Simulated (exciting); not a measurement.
# RuRh (P-6m2) in exciting: equation of state

How stiff is RuRh in PBEsol, and what volume does it want? The cell is scaled to several volumes.

All numbers are computed with exciting sodium; they aren't measurements. Logs are shortened: lines on timing, memory, paths and dates and some standing lists are left out, and cuts for length are marked.

### Step 1. The crystal as given

The structure is hexagonal, space group P-6m2 (No. 187). Conventional cell: a = 2.709 Å, b = 2.709 Å, c = 4.298 Å, α = 90.00°, β = 90.00°, γ = 120.00°. Around Rh (site symmetry -6m2) lie 6 Ru at 2.66 Å and 6 Rh at 2.71 Å. Ru (site symmetry -6m2) has 6 Rh at 2.66 Å and 6 Ru at 2.71 Å as nearest neighbours.

The cell comes from a database or a generator and needn't be the stable form of this composition.

### Step 2. Equation of state, PBEsol, 12.84 Å³/atom (volume scaled by 0.94)

input.xml reads:

```xml
<input>
  <title>RuRh</title>
  <structure speciespath="./" tshift="false">
    <crystal scale="1">
      <basevect>5.015532155799 0.000000000000 0.000000000000</basevect>
      <basevect>-2.507766078088 4.343578260443 0.000000000000</basevect>
      <basevect>0.000000000000 0.000000000000 7.956921791312</basevect>
    </crystal>
    <species speciesfile="Rh.xml" rmt="2.3">
      <atom coord="0.666666666700 0.333333333300 0.000000000000"/>
    </species>
    <species speciesfile="Ru.xml" rmt="2.3">
      <atom coord="0.000000000000 0.000000000000 0.500000000000"/>
    </species>
  </structure>
  <groundstate do="fromscratch" ngridk="11 11 6" rgkmax="9" gmaxvr="14" lmaxapw="10" lmaxmat="10" lmaxvr="8" xctype="GGA_PBE_SOL" stype="Fermi Dirac" swidth="0.00183747" nempty="18" ValenceRelativity="iora*" epsengy="1e-05" epspot="1e-05" maxscl="60" outputlevel="normal"/>
</input>
```

Potentials or basis: all-electron LAPW+lo, shipped species files, valence relativity iora*.

Run with:

```bash
$ OMP_NUM_THREADS=1 exciting_smp
```

INFO.OUT:

```text
================================================================================
EXCITING SODIUM started
[... 10 lines left out ...]

 Lattice vectors (cartesian) :
      5.0155321558      0.0000000000      0.0000000000
     -2.5077660781      4.3435782604      0.0000000000
      0.0000000000      0.0000000000      7.9569217913

 Reciprocal lattice vectors (cartesian) :
      1.2527454938      0.7232729481     -0.0000000000
      0.0000000000      1.4465458961      0.0000000000
      0.0000000000     -0.0000000000      0.7896502532

 Unit cell volume                           :     173.3443773609
 Brillouin zone volume                      :       1.4309677488

 Species :    1 (Rh)
     parameters loaded from                 :    Rh.xml
     name                                   :    rhodium
     nuclear charge                         :     -45.00000000
     electronic charge                      :      45.00000000
     atomic mass                            :  187585.25100000
     muffin-tin radius                      :       2.30000000
     # of radial points in muffin-tin       :     400

     atomic positions (lattice) :
       1 :   0.66666667  0.33333333  0.00000000

 Species :    2 (Ru)
     parameters loaded from                 :    Ru.xml
     name                                   :    ruthenium
     nuclear charge                         :     -44.00000000
     electronic charge                      :      44.00000000
     atomic mass                            :  184239.33920000
     muffin-tin radius                      :       2.30000000
     # of radial points in muffin-tin       :     400

     atomic positions (lattice) :
       1 :   0.00000000  0.00000000  0.50000000

 Total number of atoms per unit cell        :       2

 Spin treatment                             :    spin-unpolarised

 Number of Bravais lattice symmetries       :      24
 Number of crystal symmetries               :      12

 k-point grid                               :      11   11    6
 Total number of k-points                   :     104
 k-point set is reduced with crystal symmetries

 R^MT_min * |G+k|_max (rgkmax)              :       9.00000000
 Species with R^MT_min                      :       1 (Rh)
 Maximum |G+k| for APW functions            :       3.91304348
 Maximum |G| for potential and density      :      14.00000000

 G-vector grid sizes                        :      24    24    36
 Total number of G-vectors                  :    8027

 Maximum angular momentum used for
     APW functions                          :      10
     computing H and O matrix elements      :      10
     potential and density                  :       8
     inner part of muffin-tin               :       2

 Total nuclear charge                       :     -89.00000000
 Total electronic charge                    :      89.00000000
 Total core charge                          :      56.00000000
 Total valence charge                       :      33.00000000

 Number of empty states                     :      18
 Total number of valence states             :      35

 Maximum Hamiltonian size                   :     213
 Maximum number of plane-waves              :     187
 Total number of local-orbitals             :      26

 Exchange-correlation type                  :      22
     PBEsol, Phys. Rev. Lett. 100, 136406 (2008)
     Generalised gradient approximation (GGA)

[... 20 lines left out ...]
+ SCF iteration number :    1                                                  +
++++++++++++++++++++++++++++++++++++++++++++++++++++++++++++++++++++++++++++++++
 Total energy                               :     -9291.10504060
 _______________________________________________________________
 Fermi energy                               :         0.57854220
 Kinetic energy                             :      9709.58715518
 Coulomb energy                             :    -18733.10617468
 Exchange energy                            :      -262.20875645
 Correlation energy                         :        -5.37726465

 DOS at Fermi energy (states/Ha/cell)       :        34.88509469

 Electron charges :
     core                                   :        56.00000000
     core leakage                           :         0.00000073
     valence                                :        33.00000000
     interstitial                           :         3.91091294
     charge in muffin-tin spheres :
                  atom     1    Rh          :        43.10211275
                  atom     2    Ru          :        41.98697431
     total charge in muffin-tins            :        85.08908706
     total charge                           :        89.00000000
[... 350 lines left out ...]
 Electron charges :
     core                                   :        56.00000000
     core leakage                           :         0.00000068
     valence                                :        33.00000000
     interstitial                           :         3.54489974
     charge in muffin-tin spheres :
                  atom     1    Rh          :        43.32834277
                  atom     2    Ru          :        42.12675749
     total charge in muffin-tins            :        85.45510026
     total charge                           :        89.00000000

 RMS change in effective potential (target) :  0.757810E-08  ( 0.100000E-04)
 Absolute change in total energy   (target) :  0.164064E-06  ( 0.100000E-04)
 Charge distance                   (target) :  0.293500E-08  ( 0.100000E-04)

++++++++++++++++++++++++++++++++++++++++++++++++++++++++++++++++++++++++++++++++
| Convergency criteria checked for the last 2 iterations                       +
| Convergence targets achieved. Performing final SCF iteration                 +
++++++++++++++++++++++++++++++++++++++++++++++++++++++++++++++++++++++++++++++++
 Total energy                               :     -9312.48221114
 _______________________________________________________________
 Fermi energy                               :         0.52919878
 Kinetic energy                             :      9697.21335932
 Coulomb energy                             :    -18741.52740687
 Exchange energy                            :      -262.79150234
 Correlation energy                         :        -5.37666124

 DOS at Fermi energy (states/Ha/cell)       :        43.94547240

 Electron charges :
     core                                   :        56.00000000
     core leakage                           :         0.00000068
     valence                                :        33.00000000
     interstitial                           :         3.54489976
     charge in muffin-tin spheres :
                  atom     1    Rh          :        43.32834278
                  atom     2    Ru          :        42.12675747
     total charge in muffin-tins            :        85.45510024
     total charge                           :        89.00000000

++++++++++++++++++++++++++++++++++++++++++++++++++++++++++++++++++++++++++++++++
[... 9 lines left out ...]
| EXCITING SODIUM stopped                                                      =
================================================================================
```

Run time: 1.8 min. Hardware: 1 thread of Arm Neoverse V1, shared host; peak memory 0.13 GiB.

What came out:

```yaml
Free_energy: -253405.5640 eV
Band_gap_on_the_k_mesh: none (metal or under the smearing width)
All_electrons_inside_the_program's_atomic_spheres: Rh 43.33; Ru 42.13 (radii Rh 2.3, Ru 2.3 bohr)
```

Caveat: the log's total energy holds no entropy term; the free energy is that total less TS from the occupations.

### Step 3. Equation of state, PBEsol, 13.12 Å³/atom (volume scaled by 0.96)

Edit input.xml of step 2 so:

```diff
@@ -4,5 +4,5 @@
     <crystal scale="1">
-      <basevect>5.015532155799 0.000000000000 0.000000000000</basevect>
-      <basevect>-2.507766078088 4.343578260443 0.000000000000</basevect>
-      <basevect>0.000000000000 0.000000000000 7.956921791312</basevect>
+      <basevect>5.050853968634 0.000000000000 0.000000000000</basevect>
+      <basevect>-2.525426984317 4.374167847573 0.000000000000</basevect>
+      <basevect>0.000000000000 0.000000000000 8.012958298156</basevect>
     </crystal>
```

Potentials or basis: all-electron LAPW+lo, shipped species files, valence relativity iora*.

Run with:

```bash
$ OMP_NUM_THREADS=1 exciting_smp
```

Run time: 1.9 min. Hardware: 1 thread of Arm Neoverse V1, shared host; peak memory 0.13 GiB.

Results (log left out):

* Free energy: -253405.6046 eV
* Band gap on the k mesh: none (metal or under the smearing width)
* All electrons inside the program's atomic spheres: Rh 43.29; Ru 42.09 (radii Rh 2.3, Ru 2.3 bohr)

Caveat: the log's total energy holds no entropy term; the free energy is that total less TS from the occupations.

### Step 4. Equation of state, PBEsol, 13.39 Å³/atom (volume scaled by 0.98)

Edit input.xml of step 3 so:

```diff
@@ -4,5 +4,5 @@
     <crystal scale="1">
-      <basevect>5.050853968634 0.000000000000 0.000000000000</basevect>
-      <basevect>-2.525426984317 4.374167847573 0.000000000000</basevect>
-      <basevect>0.000000000000 0.000000000000 8.012958298156</basevect>
+      <basevect>5.085688545067 0.000000000000 0.000000000000</basevect>
+      <basevect>-2.542844272534 4.404335475677 0.000000000000</basevect>
+      <basevect>0.000000000000 0.000000000000 8.068221825755</basevect>
     </crystal>
```

Run with:

```bash
$ OMP_NUM_THREADS=1 exciting_smp
```

Run time: 1.8 min. Hardware: 1 thread of Arm Neoverse V1, shared host; peak memory 0.13 GiB.

The run converged. Its results:

```
Free energy                                       : -253405.6193 eV
Band gap on the k mesh                            : none (metal or under the smearing width)
All electrons inside the program's atomic spheres : Rh 43.25; Ru 42.05 (radii Rh 2.3, Ru 2.3 bohr)
```

Caveat: the log's total energy holds no entropy term; the free energy is that total less TS from the occupations.

### Step 5. Equation of state, PBEsol, 13.66 Å³/atom

Edit input.xml of step 4 so:

```diff
@@ -4,5 +4,5 @@
     <crystal scale="1">
-      <basevect>5.085688545067 0.000000000000 0.000000000000</basevect>
-      <basevect>-2.542844272534 4.404335475677 0.000000000000</basevect>
-      <basevect>0.000000000000 0.000000000000 8.068221825755</basevect>
+      <basevect>5.120052347826 0.000000000000 0.000000000000</basevect>
+      <basevect>-2.560026174008 4.434095401985 0.000000000000</basevect>
+      <basevect>0.000000000000 0.000000000000 8.122738491828</basevect>
     </crystal>
```

Run with:

```bash
$ OMP_NUM_THREADS=1 exciting_smp
```

Wall time 1.9 min (1 thread of Arm Neoverse V1, shared host); peak memory 0.13 GiB.

The run converged. Its results:

```
Free energy                                       : -253405.6115 eV
Band gap on the k mesh                            : none (metal or under the smearing width)
All electrons inside the program's atomic spheres : Rh 43.22; Ru 42.01 (radii Rh 2.3, Ru 2.3 bohr)
```

Caveat: the log's total energy holds no entropy term; the free energy is that total less TS from the occupations.

### Step 6. Equation of state, PBEsol, 13.94 Å³/atom (volume scaled by 1.02)

Edit input.xml of step 5 so:

```diff
@@ -4,5 +4,5 @@
     <crystal scale="1">
-      <basevect>5.120052347826 0.000000000000 0.000000000000</basevect>
-      <basevect>-2.560026174008 4.434095401985 0.000000000000</basevect>
-      <basevect>0.000000000000 0.000000000000 8.122738491828</basevect>
+      <basevect>5.153960967529 0.000000000000 0.000000000000</basevect>
+      <basevect>-2.576980483859 4.463461128021 0.000000000000</basevect>
+      <basevect>0.000000000000 0.000000000000 8.176533029676</basevect>
     </crystal>
```

Potentials or basis: all-electron LAPW+lo, shipped species files, valence relativity iora*.

Run with:

```bash
$ OMP_NUM_THREADS=1 exciting_smp
```

Run time: 2.1 min. Hardware: 1 thread of Arm Neoverse V1, shared host; peak memory 0.13 GiB.

The run converged. Its results:

- Free energy: -253405.5837 eV
- Band gap on the k mesh: none (metal or under the smearing width)
- All electrons inside the program's atomic spheres: Rh 43.19; Ru 41.98 (radii Rh 2.3, Ru 2.3 bohr)

Caveat: the log's total energy holds no entropy term; the free energy is that total less TS from the occupations.

### Step 7. Equation of state, PBEsol, 14.21 Å³/atom (volume scaled by 1.04)

Edit input.xml of step 6 so:

```diff
@@ -4,5 +4,5 @@
     <crystal scale="1">
-      <basevect>5.153960967529 0.000000000000 0.000000000000</basevect>
-      <basevect>-2.576980483859 4.463461128021 0.000000000000</basevect>
-      <basevect>0.000000000000 0.000000000000 8.176533029676</basevect>
+      <basevect>5.187429184291 0.000000000000 0.000000000000</basevect>
+      <basevect>-2.593714592240 4.492445454035 0.000000000000</basevect>
+      <basevect>0.000000000000 0.000000000000 8.229628887776</basevect>
     </crystal>
```

Run with:

```bash
$ OMP_NUM_THREADS=1 exciting_smp
```

It took 2 min on 1 thread of Arm Neoverse V1, shared host; peak memory 0.13 GiB.

It converged, with:

```yaml
Free_energy: -253405.5374 eV
Band_gap_on_the_k_mesh: none (metal or under the smearing width)
All_electrons_inside_the_program's_atomic_spheres: Rh 43.16; Ru 41.95 (radii Rh 2.3, Ru 2.3 bohr)
```

Caveat: the log's total energy holds no entropy term; the free energy is that total less TS from the occupations.

### Step 8. Equation of state, PBEsol, 14.48 Å³/atom (volume scaled by 1.06)

Edit input.xml of step 7 so:

```diff
@@ -4,5 +4,5 @@
     <crystal scale="1">
-      <basevect>5.187429184291 0.000000000000 0.000000000000</basevect>
-      <basevect>-2.593714592240 4.492445454035 0.000000000000</basevect>
-      <basevect>0.000000000000 0.000000000000 8.229628887776</basevect>
+      <basevect>5.220471025360 0.000000000000 0.000000000000</basevect>
+      <basevect>-2.610235512680 4.521060527753 0.000000000000</basevect>
+      <basevect>0.000000000000 0.000000000000 8.282048319544</basevect>
     </crystal>
```

Run with:

```bash
$ OMP_NUM_THREADS=1 exciting_smp
```

Wall time 1.9 min (1 thread of Arm Neoverse V1, shared host); peak memory 0.13 GiB.

The run converged. Its results:

```yaml
Free_energy: -253405.4758 eV
Band_gap_on_the_k_mesh: none (metal or under the smearing width)
All_electrons_inside_the_program's_atomic_spheres: Rh 43.14; Ru 41.92 (radii Rh 2.3, Ru 2.3 bohr)
```

Caveat: the log's total energy holds no entropy term; the free energy is that total less TS from the occupations.

### Step 9. Equation of state, PBEsol

Potentials or basis: all-electron LAPW+lo, shipped species files, valence relativity iora*.

This step only gathers the single runs of the series.

What came out:

| Item | Value |
| --- | --- |
| Equilibrium volume | 13.43 Å³/atom |
| Bulk modulus at fixed shape and positions | 322 GPa |
| Pressure derivative of the bulk modulus | 4.9 |

Energy against volume, from the lowest point:
```tsv
volume (Å³/atom)	energy (meV/atom)
12.843	27.69
13.117	7.38
13.390	0.00
13.663	3.89
13.937	17.79
14.210	40.97
14.483	71.78
```

Caveat: the cell was scaled at fixed shape and fractional positions, which overstates the stiffness of a crystal with free parameters, most of all of layers and chains.
